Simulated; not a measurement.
# C2H4OSn: single points with varied inputs

Aim: run C2H4OSn under a spread of inputs, and see what each costs and gives.

Program: an electronic-structure code, Gaussian basis. Level of theory: the settings change from run to run. These are calculated values, not measurements.

## 1. The molecule

An earlier PBE0-D4/def2-TZVP relaxation fixed the geometry. Sn takes a core potential in def2 sets; no spin-orbit term is included.

8 atoms, charge 0, spin multiplicity 1.

Atoms are counted from 1 here; the program's logs count them from 0.

Bond lengths: C1–C2 1.346 Å, C1–O4 1.344 Å, C1–H5 1.091 Å, C2–Sn3 2.095 Å, C2–H6 1.077 Å, Sn3–O4 2.073 Å, Sn3–H7 1.706 Å, Sn3–H8 1.706 Å. Angles: C2–C1–O4 116.9°, C2–C1–H5 127.1°, O4–C1–H5 116.0°, C1–C2–Sn3 87.7°, C1–C2–H6 129.5°, Sn3–C2–H6 142.8°, C2–Sn3–O4 66.7°, C2–Sn3–H7 123.2°, C2–Sn3–H8 123.2°, O4–Sn3–H7 110.6°, O4–Sn3–H8 110.6°, H7–Sn3–H8 110.9°, C1–O4–Sn3 88.7°.

## 2. B97/def2-TZVP

Set apart from the defaults: atoms shaken by 0.03 Å.

File in.yaml:

```yaml
crystal:
  periodic: [false, false, false]
  atoms:
    - {symbol: C, position_ang: [-0.665886, 0.886192, -0.476885]}
    - {symbol: C, position_ang: [0.271357, 0.998169, 0.507915]}
    - {symbol: Sn, position_ang: [0.526818, -1.085669, 0.189581]}
    - {symbol: O, position_ang: [-0.934418, -0.321312, -1.066532]}
    - {symbol: H, position_ang: [-1.254302, 1.763903, -0.828910]}
    - {symbol: H, position_ang: [0.610974, 1.747796, 1.137411]}
    - {symbol: H, position_ang: [1.776534, -1.841137, -0.681918]}
    - {symbol: H, position_ang: [-0.197465, -2.271578, 1.273606]}
basis:
  gaussian: {orbitals: def2-TZVP}
hamiltonian: {xc: {name: B97}}
output: {forces: true}
```

The run is started by

```
> dft run in.yaml --threads 2 --pin off --events-out ev --progress --plain --max-ram 4352MiB
```

The program printed, cut to the lines that bear on the results:

```text
Functional definition: B97
  name "B97"
  cite "Becke, J. Chem. Phys. 107, 8554 (1997) doi:10.1063/1.475007"
[...]
      + integral(e_c_pw_opposite_spin*poly(b97_u_opposite, cos0, cos1, cos2))
1119 factors; their error is unknown
[...]
mean field -10016.73680102 eV, -368.1082878493 hartree, gradient 1.8e-5 eV, S^2 0.000000; 0 other end points of the search recorded, 0 dependent functions left out
[...]
reference -10016.73683033 eV, -368.1082889266 hartree; 23, 23 occupied and 144, 144 virtual orbitals, 1119 factors
Total energy: -10016.73683033 eV, -368.1082889266 hartree
Atom 0 at    -0.665886     0.886192    -0.476885 Å, force    -0.591958     1.416301    -0.026898 eV/Å
Atom 1 at     0.271357     0.998169     0.507915 Å, force    -0.914407    -2.709267    -1.834567 eV/Å
Atom 2 at     0.526818    -1.085669     0.189581 Å, force    -0.012649    -0.850097     0.874097 eV/Å
Atom 3 at    -0.934418    -0.321312    -1.066532 Å, force     0.629385     1.061497     0.714951 eV/Å
Atom 4 at    -1.254302     1.763903    -0.828910 Å, force     0.148579    -0.693946    -0.018823 eV/Å
Atom 5 at     0.610974     1.747796     1.137411 Å, force     0.378272     1.422051     0.771667 eV/Å
Atom 6 at     1.776534    -1.841137    -0.681918 Å, force     0.142920    -0.008414    -0.136079 eV/Å
Atom 7 at    -0.197465    -2.271578     1.273606 Å, force     0.219857     0.361875    -0.344350 eV/Å
Dipole moment:     0.326285    -0.024460     0.271843 e Å
```

It took 6.5 s on 2 threads of Arm Neoverse V2, shared host.

Largest force 3.397 eV/Å, dipole 2.04 D.

## 3. revPBE0/def2-SVPD

Options: D3(BJ) with three-body dispersion.

File in.yaml:

```yaml
crystal:
  periodic: [false, false, false]
  atoms:
    - {symbol: C, position_ang: [-0.664845, 0.920601, -0.481575]}
    - {symbol: C, position_ang: [0.270111, 0.949786, 0.486191]}
    - {symbol: Sn, position_ang: [0.489250, -1.116886, 0.220291]}
    - {symbol: O, position_ang: [-0.928022, -0.275003, -1.036147]}
    - {symbol: H, position_ang: [-1.237300, 1.764026, -0.869482]}
    - {symbol: H, position_ang: [0.635562, 1.784933, 1.060275]}
    - {symbol: H, position_ang: [1.757153, -1.812568, -0.684320]}
    - {symbol: H, position_ang: [-0.229910, -2.272090, 1.248967]}
basis:
  gaussian: {orbitals: def2-SVPD}
hamiltonian: {xc: {name: revPBE0}, dispersion: d3bjatm}
output: {forces: true}
```

Launched as before.

The program printed, cut to the lines that bear on the results:

```text
Functional definition: revPBE0
  name "revPBE0"
  cite "Zhang & Yang, Phys. Rev. Lett. 80, 890 (1998) doi:10.1103/PhysRevLett.80.890"
  cite "Adamo & Barone, J. Chem. Phys. 110, 6158 (1999) doi:10.1063/1.478522"
  cite "Perdew, Burke & Ernzerhof, Phys. Rev. Lett. 77, 3865 (1996) doi:10.1103/PhysRevLett.77.3865"
[...]
1369 factors; integrals over basis functions are off by at most 7.6e-4 eV
[...]
mean field -10012.02730008 eV, -367.9352168822 hartree, gradient 4.3e-5 eV, S^2 0.000000; 0 other end points of the search recorded, 0 dependent functions left out
[...]
reference -10012.02734228 eV, -367.9352184328 hartree; 23, 23 occupied and 104, 104 virtual orbitals, 1369 factors
Total energy: -10012.36156995 eV, -367.9475010732 hartree
Atom 0 at    -0.664845     0.920601    -0.481575 Å, force    -0.345099     0.059739    -0.340580 eV/Å
Atom 1 at     0.270111     0.949786     0.486191 Å, force     0.249733     0.026363     0.263130 eV/Å
Atom 2 at     0.489250    -1.116886     0.220291 Å, force     0.445759    -0.539866     0.329823 eV/Å
Atom 3 at    -0.928022    -0.275003    -1.036147 Å, force    -0.359965     0.077826    -0.351599 eV/Å
Atom 4 at    -1.237300     1.764026    -0.869482 Å, force    -0.136190     0.224889    -0.086431 eV/Å
Atom 5 at     0.635562     1.784933     1.060275 Å, force     0.118398     0.252324     0.181559 eV/Å
Atom 6 at     1.757153    -1.812568    -0.684320 Å, force     0.074791    -0.036506    -0.057491 eV/Å
Atom 7 at    -0.229910    -2.272090     1.248967 Å, force    -0.047426    -0.064768     0.061590 eV/Å
Dipole moment:     0.323349    -0.126275     0.302301 e Å
```

Run time: 2.9 s. Hardware: 2 threads of Arm Neoverse V2, shared host.

Largest force 0.774 eV/Å, dipole 2.21 D.

## 4. PBEsol/def2-TZVP

Options: D3(BJ) with three-body dispersion, high accuracy, the search for lower states set to full.

Changes to in.yaml since step 3:

```diff
@@ -12,4 +12,5 @@
 basis:
-  gaussian: {orbitals: def2-SVPD}
-hamiltonian: {xc: {name: revPBE0}, dispersion: d3bjatm}
-output: {forces: true}
+  gaussian: {orbitals: def2-TZVP}
+hamiltonian: {xc: {name: PBEsol}, dispersion: d3bjatm}
+accuracy: high
+scf: {lower_state_search: full}
```

Same command.

The program printed:

```text
Functional definition: PBEsol
  name "PBEsol"
  cite "Perdew et al., Phys. Rev. Lett. 100, 136406 (2008) doi:10.1103/PhysRevLett.100.136406"
  cite "Perdew, Burke & Ernzerhof, Phys. Rev. Lett. 77, 3865 (1996) doi:10.1103/PhysRevLett.77.3865"
  parent pbesol
  exchange = pbesol_x
  correlation = pbesol_c
3185 factors; integrals over basis functions are off by at most 3.6e-9 eV
mean field evaluation 1: about -9977.6039 eV, gradient 7.5e1 eV
mean field evaluation 2: about -9977.5899 eV, gradient 7.5e1 eV
mean field evaluation 4: about -9984.9329 eV, gradient 4.7e1 eV
mean field evaluation 8: about -9990.3258 eV, gradient 1.9e0 eV
mean field evaluation 16: about -9990.3336 eV, gradient 8.4e-4 eV
mean field evaluation 32: about -9935.3939 eV, gradient 9.1e1 eV
mean field -9990.33360200 eV, -367.1379881822 hartree, gradient 8.8e-8 eV, S^2 0.000000; 0 other end points of the search recorded, 0 dependent functions left out
reference -9990.33360647 eV, -367.1379883464 hartree; 23, 23 occupied and 144, 144 virtual orbitals, 3185 factors
Total energy: -9990.39604561 eV, -367.1402829426 hartree
```

It took 9 s on 2 threads of Arm Neoverse V2, shared host; peak memory 0.73 GiB.

## 5. wB97/def2-TZVP

This run has charge -1, multiplicity 2, high accuracy, the search for lower states set to light.

Changes to in.yaml since step 4:

```diff
@@ -13,4 +13,6 @@
   gaussian: {orbitals: def2-TZVP}
-hamiltonian: {xc: {name: PBEsol}, dispersion: d3bjatm}
+total_charge: -1
+magnetization: {spin_polarized: true, initial_magnetization: 1}
+hamiltonian: {xc: {name: wB97}}
 accuracy: high
-scf: {lower_state_search: full}
+scf: {lower_state_search: light}
```

Launched as before.

The program printed, cut to the lines that bear on the results:

```text
Functional definition: wB97
  name "wB97"
  cite "Chai & Head-Gordon, J. Chem. Phys. 128, 084106 (2008) doi:10.1063/1.2834918"
  cite "Becke, J. Chem. Phys. 107, 8554 (1997) doi:10.1063/1.475007"
[...]
  # The coefficients of nought are those of the uniform gas.
[...]
      + integral(e_c_pw_opposite_spin*poly(b97_u_opposite, 1, cos1, cos2, cos3, cos4))
3185 factors; integrals over basis functions are off by at most 3.6e-9 eV
653 factors; integrals over basis functions are off by at most 1.9e-9 eV
[...]
mean field -10017.25871549 eV, -368.1274678523 hartree, gradient 7.2e-8 eV, S^2 0.752337; 2 other end points of the search recorded, 0 dependent functions left out
reference -10017.25871528 eV, -368.1274678447 hartree; 24, 23 occupied and 143, 144 virtual orbitals, 3185 factors
Total energy: -10017.25871528 eV, -368.1274678447 hartree
```

Run time: 55 s. Hardware: 2 threads of Arm Neoverse V2, shared host; peak memory 1.4 GiB.

⟨S²⟩ 0.752.

## 6. B2PLYP/def2-SVPD

This run has multiplicity 3, high accuracy.

Changes to in.yaml since step 5:

```diff
@@ -12,7 +12,6 @@
 basis:
-  gaussian: {orbitals: def2-TZVP}
-total_charge: -1
-magnetization: {spin_polarized: true, initial_magnetization: 1}
-hamiltonian: {xc: {name: wB97}}
+  gaussian: {orbitals: def2-SVPD}
+magnetization: {spin_polarized: true, initial_magnetization: 2}
+hamiltonian: {xc: {name: B2PLYP}}
 accuracy: high
-scf: {lower_state_search: light}
+output: {forces: true}
```

Same command.

The program printed, cut to the lines that bear on the results:

```text
Functional definition: B2PLYP
  name "B2PLYP"
  cite "Grimme, J. Chem. Phys. 124, 034108 (2006) doi:10.1063/1.2148954"
  cite "Becke, Phys. Rev. A 38, 3098 (1988) doi:10.1103/PhysRevA.38.3098"
  cite "Lee, Yang & Parr, Phys. Rev. B 37, 785 (1988) doi:10.1103/PhysRevB.37.785"
[...]
2740 factors; integrals over basis functions are off by at most 2.9e-9 eV
[...]
mean field -9992.24043138 eV, -367.2080628693 hartree, gradient 7.8e-8 eV, S^2 2.043818; 8 other end points of the search recorded, 0 dependent functions left out
7 core orbitals not correlated: weight in the atoms' cores, before any rotation towards them, 1.000 or more for the frozen orbitals, at most 0.000 for the correlated occupied ones
reference -9992.24045854 eV, -367.2080638674 hartree; 17, 15 occupied and 103, 105 virtual orbitals, 2740 factors
second order -19.11446599 eV of doubles, -0.00000000 eV of singles
[...]
Total energy: -9997.40136435 eV, -367.3977236580 hartree
Atom 0 at    -0.664845     0.920601    -0.481575 Å, force    -3.129178     0.011715    -3.212671 eV/Å
Atom 1 at     0.270111     0.949786     0.486191 Å, force     0.843612     0.425029     0.967395 eV/Å
Atom 2 at     0.489250    -1.116886     0.220291 Å, force     4.248856    -5.090920     3.156889 eV/Å
Atom 3 at    -0.928022    -0.275003    -1.036147 Å, force    -1.002653     3.733529    -0.143326 eV/Å
Atom 4 at    -1.237300     1.764026    -0.869482 Å, force    -0.209219     0.090961    -0.193194 eV/Å
Atom 5 at     0.635562     1.784933     1.060275 Å, force     0.003073     0.347949     0.085730 eV/Å
Atom 6 at     1.757153    -1.812568    -0.684320 Å, force    -0.334362     0.250867    -0.371897 eV/Å
Atom 7 at    -0.229910    -2.272090     1.248967 Å, force    -0.420130     0.230869    -0.288928 eV/Å
Dipole moment:    -0.244067     0.906188    -0.035552 e Å
```

Wall time 68 s (2 threads of Arm Neoverse V2, shared host); peak memory 1 GiB.

Largest force 7.344 eV/Å, dipole 4.51 D, ⟨S²⟩ 2.044.

## 7. SPW92/ANO-RCC-VTZP

This run has charge -1, multiplicity 2, finite nuclei.

Changes to in.yaml since step 6:

```diff
@@ -12,6 +12,6 @@
 basis:
-  gaussian: {orbitals: def2-SVPD}
-magnetization: {spin_polarized: true, initial_magnetization: 2}
-hamiltonian: {xc: {name: B2PLYP}}
-accuracy: high
+  gaussian: {orbitals: ANO-RCC-VTZP, nuclear_model: gaussian}
+total_charge: -1
+magnetization: {spin_polarized: true, initial_magnetization: 1}
+hamiltonian: {xc: {name: SPW92}}
 output: {forces: true}
```

Launched as before.

The program printed, cut to the lines that bear on the results:

```text
Functional definition: SPW92
  name "SPW92"
  cite "Dirac, Proc. Camb. Phil. Soc. 26, 376 (1930) doi:10.1017/S0305004100016108"
  cite "Slater, Phys. Rev. 81, 385 (1951) doi:10.1103/PhysRev.81.385"
  cite "Perdew & Wang, Phys. Rev. B 45, 13244 (1992) doi:10.1103/PhysRevB.45.13244"
[...]
1504 factors; their error is unknown
[...]
mean field -172056.99582725 eV, -6322.9779722311 hartree, gradient 2.4e-5 eV, S^2 0.750608; 8 other end points of the search recorded, 0 dependent functions left out
[...]
reference -172056.99588735 eV, -6322.9779744396 hartree; 38, 37 occupied and 176, 177 virtual orbitals, 1504 factors
Total energy: -172056.99588735 eV, -6322.9779744396 hartree
Relativity: scalar
Atom 0 at    -0.664845     0.920601    -0.481575 Å, force     0.083526    -0.211714     0.035489 eV/Å
Atom 1 at     0.270111     0.949786     0.486191 Å, force    -0.602002     0.189223    -0.573681 eV/Å
Atom 2 at     0.489250    -1.116886     0.220291 Å, force     1.823021    -1.382906     1.544889 eV/Å
Atom 3 at    -0.928022    -0.275003    -1.036147 Å, force    -0.865839     1.017535    -0.648057 eV/Å
Atom 4 at    -1.237300     1.764026    -0.869482 Å, force    -0.268683     0.333215    -0.196862 eV/Å
Atom 5 at     0.635562     1.784933     1.060275 Å, force     0.153500     0.254419     0.218144 eV/Å
Atom 6 at     1.757153    -1.812568    -0.684320 Å, force    -0.080115    -0.080985    -0.269374 eV/Å
Atom 7 at    -0.229910    -2.272090     1.248967 Å, force    -0.243409    -0.118787    -0.110548 eV/Å
Dipole moment:    -0.045851     0.054675    -0.034142 e Å
```

Wall time 14 s (2 threads of Arm Neoverse V2, shared host); peak memory 0.65 GiB.

Largest force 2.761 eV/Å, ⟨S²⟩ 0.751.

## 8. wB97X/def2-SVP

Changes to in.yaml since step 7:

```diff
@@ -12,6 +12,4 @@
 basis:
-  gaussian: {orbitals: ANO-RCC-VTZP, nuclear_model: gaussian}
-total_charge: -1
-magnetization: {spin_polarized: true, initial_magnetization: 1}
-hamiltonian: {xc: {name: SPW92}}
+  gaussian: {orbitals: def2-SVP}
+hamiltonian: {xc: {name: wB97X}}
 output: {forces: true}
```

Launched as before.

The program printed, cut to the lines that bear on the results:

```text
Functional definition: wB97X
  name "wB97X"
  cite "Chai & Head-Gordon, J. Chem. Phys. 128, 084106 (2008) doi:10.1063/1.2834918"
  cite "Becke, J. Chem. Phys. 107, 8554 (1997) doi:10.1063/1.475007"
[...]
  # The coefficients of nought are those of the uniform gas.
[...]
      + exact_x_lr(omega)
[...]
      + integral(e_c_pw_opposite_spin*poly(b97_u_opposite, 1, cos1, cos2, cos3, cos4))
969 factors; integrals over basis functions are off by at most 1.0e-3 eV
245 factors; integrals over basis functions are off by at most 6.3e-6 eV
[...]
mean field -10012.41214688 eV, -367.9493597413 hartree, gradient 3.7e-5 eV, S^2 0.000000; 0 other end points of the search recorded, 0 dependent functions left out
[...]
reference -10012.41211563 eV, -367.9493585929 hartree; 23, 23 occupied and 65, 65 virtual orbitals, 969 factors
Total energy: -10012.41211563 eV, -367.9493585929 hartree
Atom 0 at    -0.664845     0.920601    -0.481575 Å, force    -0.192379    -0.143315    -0.231895 eV/Å
Atom 1 at     0.270111     0.949786     0.486191 Å, force     0.130285    -0.217913     0.082356 eV/Å
Atom 2 at     0.489250    -1.116886     0.220291 Å, force     0.307787    -0.432120     0.213631 eV/Å
Atom 3 at    -0.928022    -0.275003    -1.036147 Å, force    -0.201140     0.195610    -0.160399 eV/Å
Atom 4 at    -1.237300     1.764026    -0.869482 Å, force    -0.186023     0.279187    -0.124738 eV/Å
Atom 5 at     0.635562     1.784933     1.060275 Å, force     0.119810     0.325140     0.200305 eV/Å
Atom 6 at     1.757153    -1.812568    -0.684320 Å, force     0.027542     0.000569    -0.005982 eV/Å
Atom 7 at    -0.229910    -2.272090     1.248967 Å, force    -0.005882    -0.007158     0.026723 eV/Å
Dipole moment:     0.322462    -0.138696     0.298438 e Å
```

Run time: 4 s. Hardware: 2 threads of Arm Neoverse V2, shared host.

Largest force 0.572 eV/Å, dipole 2.21 D.

## 9. wPBEh/def2-TZVPP

Changes to in.yaml since step 8:

```diff
@@ -12,4 +12,4 @@
 basis:
-  gaussian: {orbitals: def2-SVP}
-hamiltonian: {xc: {name: wB97X}}
+  gaussian: {orbitals: def2-TZVPP}
+hamiltonian: {xc: {name: wPBEh}}
 output: {forces: true}
```

The command is unchanged.

The program printed, cut to the lines that bear on the results:

```text
Functional definition: wPBEh
  name "wPBEh"
  cite "Heyd, Scuseria & Ernzerhof, J. Chem. Phys. 118, 8207 (2003) doi:10.1063/1.1564060"
  cite "Krukau, Vydrov, Izmaylov & Scuseria, J. Chem. Phys. 125, 224106 (2006) doi:10.1063/1.2404663"
  cite "Heyd & Scuseria, J. Chem. Phys. 120, 7274 (2004) doi:10.1063/1.1668634"
  cite "Ernzerhof & Perdew, J. Chem. Phys. 109, 3313 (1998) doi:10.1063/1.476928"
  cite "Perdew, Burke & Ernzerhof, Phys. Rev. Lett. 77, 3865 (1996) doi:10.1103/PhysRevLett.77.3865"
  parent pbe
[...]
1208 factors; their error is unknown
98 factors; integrals over basis functions are off by at most 3.9e-7 eV
[...]
mean field -10013.39229178 eV, -367.9853794018 hartree, gradient 2.4e-5 eV, S^2 0.000000; 0 other end points of the search recorded, 0 dependent functions left out
[...]
reference -10013.39233592 eV, -367.9853810240 hartree; 23, 23 occupied and 176, 176 virtual orbitals, 1208 factors
Total energy: -10013.39233592 eV, -367.9853810240 hartree
Atom 0 at    -0.664845     0.920601    -0.481575 Å, force    -0.008915     0.038228    -0.000201 eV/Å
Atom 1 at     0.270111     0.949786     0.486191 Å, force    -0.009191     0.068452     0.007055 eV/Å
Atom 2 at     0.489250    -1.116886     0.220291 Å, force     0.035583    -0.046065     0.025637 eV/Å
Atom 3 at    -0.928022    -0.275003    -1.036147 Å, force    -0.032985     0.014045    -0.030727 eV/Å
Atom 4 at    -1.237300     1.764026    -0.869482 Å, force     0.018524    -0.026431     0.012848 eV/Å
Atom 5 at     0.635562     1.784933     1.060275 Å, force    -0.009248    -0.019190    -0.014159 eV/Å
Atom 6 at     1.757153    -1.812568    -0.684320 Å, force     0.018012    -0.011075    -0.014802 eV/Å
Atom 7 at    -0.229910    -2.272090     1.248967 Å, force    -0.011779    -0.017963     0.014351 eV/Å
Dipole moment:     0.301481    -0.113762     0.282802 e Å
```

It took 4.6 s on 2 threads of Arm Neoverse V2, shared host; peak memory 0.47 GiB.

Largest force 0.069 eV/Å, dipole 2.06 D.

## 10. B97/def2-SVPD

Set apart from the defaults: charge +1, multiplicity 2, atoms shaken by 0.03 Å, the search for lower states set to light.

File in.yaml:

```yaml
crystal:
  periodic: [false, false, false]
  atoms:
    - {symbol: C, position_ang: [-0.706346, 0.932034, -0.499140]}
    - {symbol: C, position_ang: [0.243676, 0.956462, 0.483078]}
    - {symbol: Sn, position_ang: [0.476957, -1.131246, 0.186598]}
    - {symbol: O, position_ang: [-0.902611, -0.271267, -1.040194]}
    - {symbol: H, position_ang: [-1.230708, 1.755088, -0.876154]}
    - {symbol: H, position_ang: [0.658931, 1.788186, 1.005160]}
    - {symbol: H, position_ang: [1.743625, -1.732524, -0.674929]}
    - {symbol: H, position_ang: [-0.258959, -2.264975, 1.239075]}
basis:
  gaussian: {orbitals: def2-SVPD}
total_charge: 1
magnetization: {spin_polarized: true, initial_magnetization: 1}
hamiltonian: {xc: {name: B97}}
scf: {lower_state_search: light}
output: {forces: true}
```

Same command.

The program printed, cut to the lines that bear on the results:

```text
Functional definition: B97
  name "B97"
  cite "Becke, J. Chem. Phys. 107, 8554 (1997) doi:10.1063/1.475007"
[...]
      + integral(e_c_pw_opposite_spin*poly(b97_u_opposite, cos0, cos1, cos2))
1369 factors; integrals over basis functions are off by at most 8.8e-4 eV
[...]
mean field -10003.58466060 eV, -367.6249556037 hartree, gradient 1.2e-5 eV, S^2 0.760315; 0 other end points of the search recorded, 0 dependent functions left out
[...]
reference -10003.58468945 eV, -367.6249566642 hartree; 23, 22 occupied and 104, 105 virtual orbitals, 1369 factors
Total energy: -10003.58468945 eV, -367.6249566642 hartree
Atom 0 at    -0.706346     0.932034    -0.499140 Å, force    -0.961050    -2.065392    -1.788103 eV/Å
Atom 1 at     0.243676     0.956462     0.483078 Å, force     1.069370    -0.801426     0.876162 eV/Å
Atom 2 at     0.476957    -1.131246     0.186598 Å, force     1.350336    -2.522287     2.115638 eV/Å
Atom 3 at    -0.902611    -0.271267    -1.040194 Å, force    -0.997078     2.881758    -0.145033 eV/Å
Atom 4 at    -1.230708     1.755088    -0.876154 Å, force    -1.282690     1.452840    -0.901336 eV/Å
Atom 5 at     0.658931     1.788186     1.005160 Å, force     0.209083     0.879745     0.478323 eV/Å
Atom 6 at     1.743625    -1.732524    -0.674929 Å, force     0.668183    -0.121693    -0.552642 eV/Å
Atom 7 at    -0.258959    -2.264975     1.239075 Å, force    -0.056153     0.296454    -0.083009 eV/Å
Dipole moment:     0.066083     0.583094     0.192443 e Å
```

It took 11 s on 2 threads of Arm Neoverse V2, shared host; peak memory 0.53 GiB.

Largest force 3.558 eV/Å, ⟨S²⟩ 0.760.

## 11. The runs in one table

| level | charge | multiplicity | geometry | functions | energy (eV) | time |
| --- | --- | --- | --- | --- | --- | --- |
| B97/def2-TZVP | 0 | 1 | shaken | 167 | -10016.737 | 6.5 s |
| revPBE0/def2-SVPD | 0 | 1 | relaxed | 127 | -10012.362 | 2.9 s |
| PBEsol/def2-TZVP | 0 | 1 | relaxed | 167 | -9990.396 | 9 s |
| wB97/def2-TZVP | -1 | 2 | relaxed | 167 | -10017.259 | 55 s |
| B2PLYP/def2-SVPD | 0 | 3 | relaxed | 127 | -9997.401 | 68 s |
| SPW92/ANO-RCC-VTZP | -1 | 2 | relaxed | 214 | -172056.996 | 14 s |
| wB97X/def2-SVP | 0 | 1 | relaxed | 88 | -10012.412 | 4 s |
| wPBEh/def2-TZVPP | 0 | 1 | relaxed | 199 | -10013.392 | 4.6 s |
| B97/def2-SVPD | 1 | 2 | shaken | 127 | -10003.585 | 11 s |

## 12. What came out

| quantity | value |
| --- | --- |
| runs | 9 |
| quickest | revPBE0/def2-SVPD, 2.9 s |
| slowest | B2PLYP/def2-SVPD, 68 s |
| spread of total energies, same state and geometry | 23.0 eV |
| dipole, same state and geometry | 2.06 to 2.21 D |

What this shows: Run time spans a factor of 23, from revPBE0/def2-SVPD to B2PLYP/def2-SVPD. The totals spread over 23 eV; they can't be compared across methods or bases. At the PBE0-D4/def2-TZVP geometry and in the same state, other levels leave forces up to 0.77 eV/Å (revPBE0/def2-SVPD), against 3.4 eV/Å where the atoms were moved. The dipole changes by 7 % between the lowest and highest value.
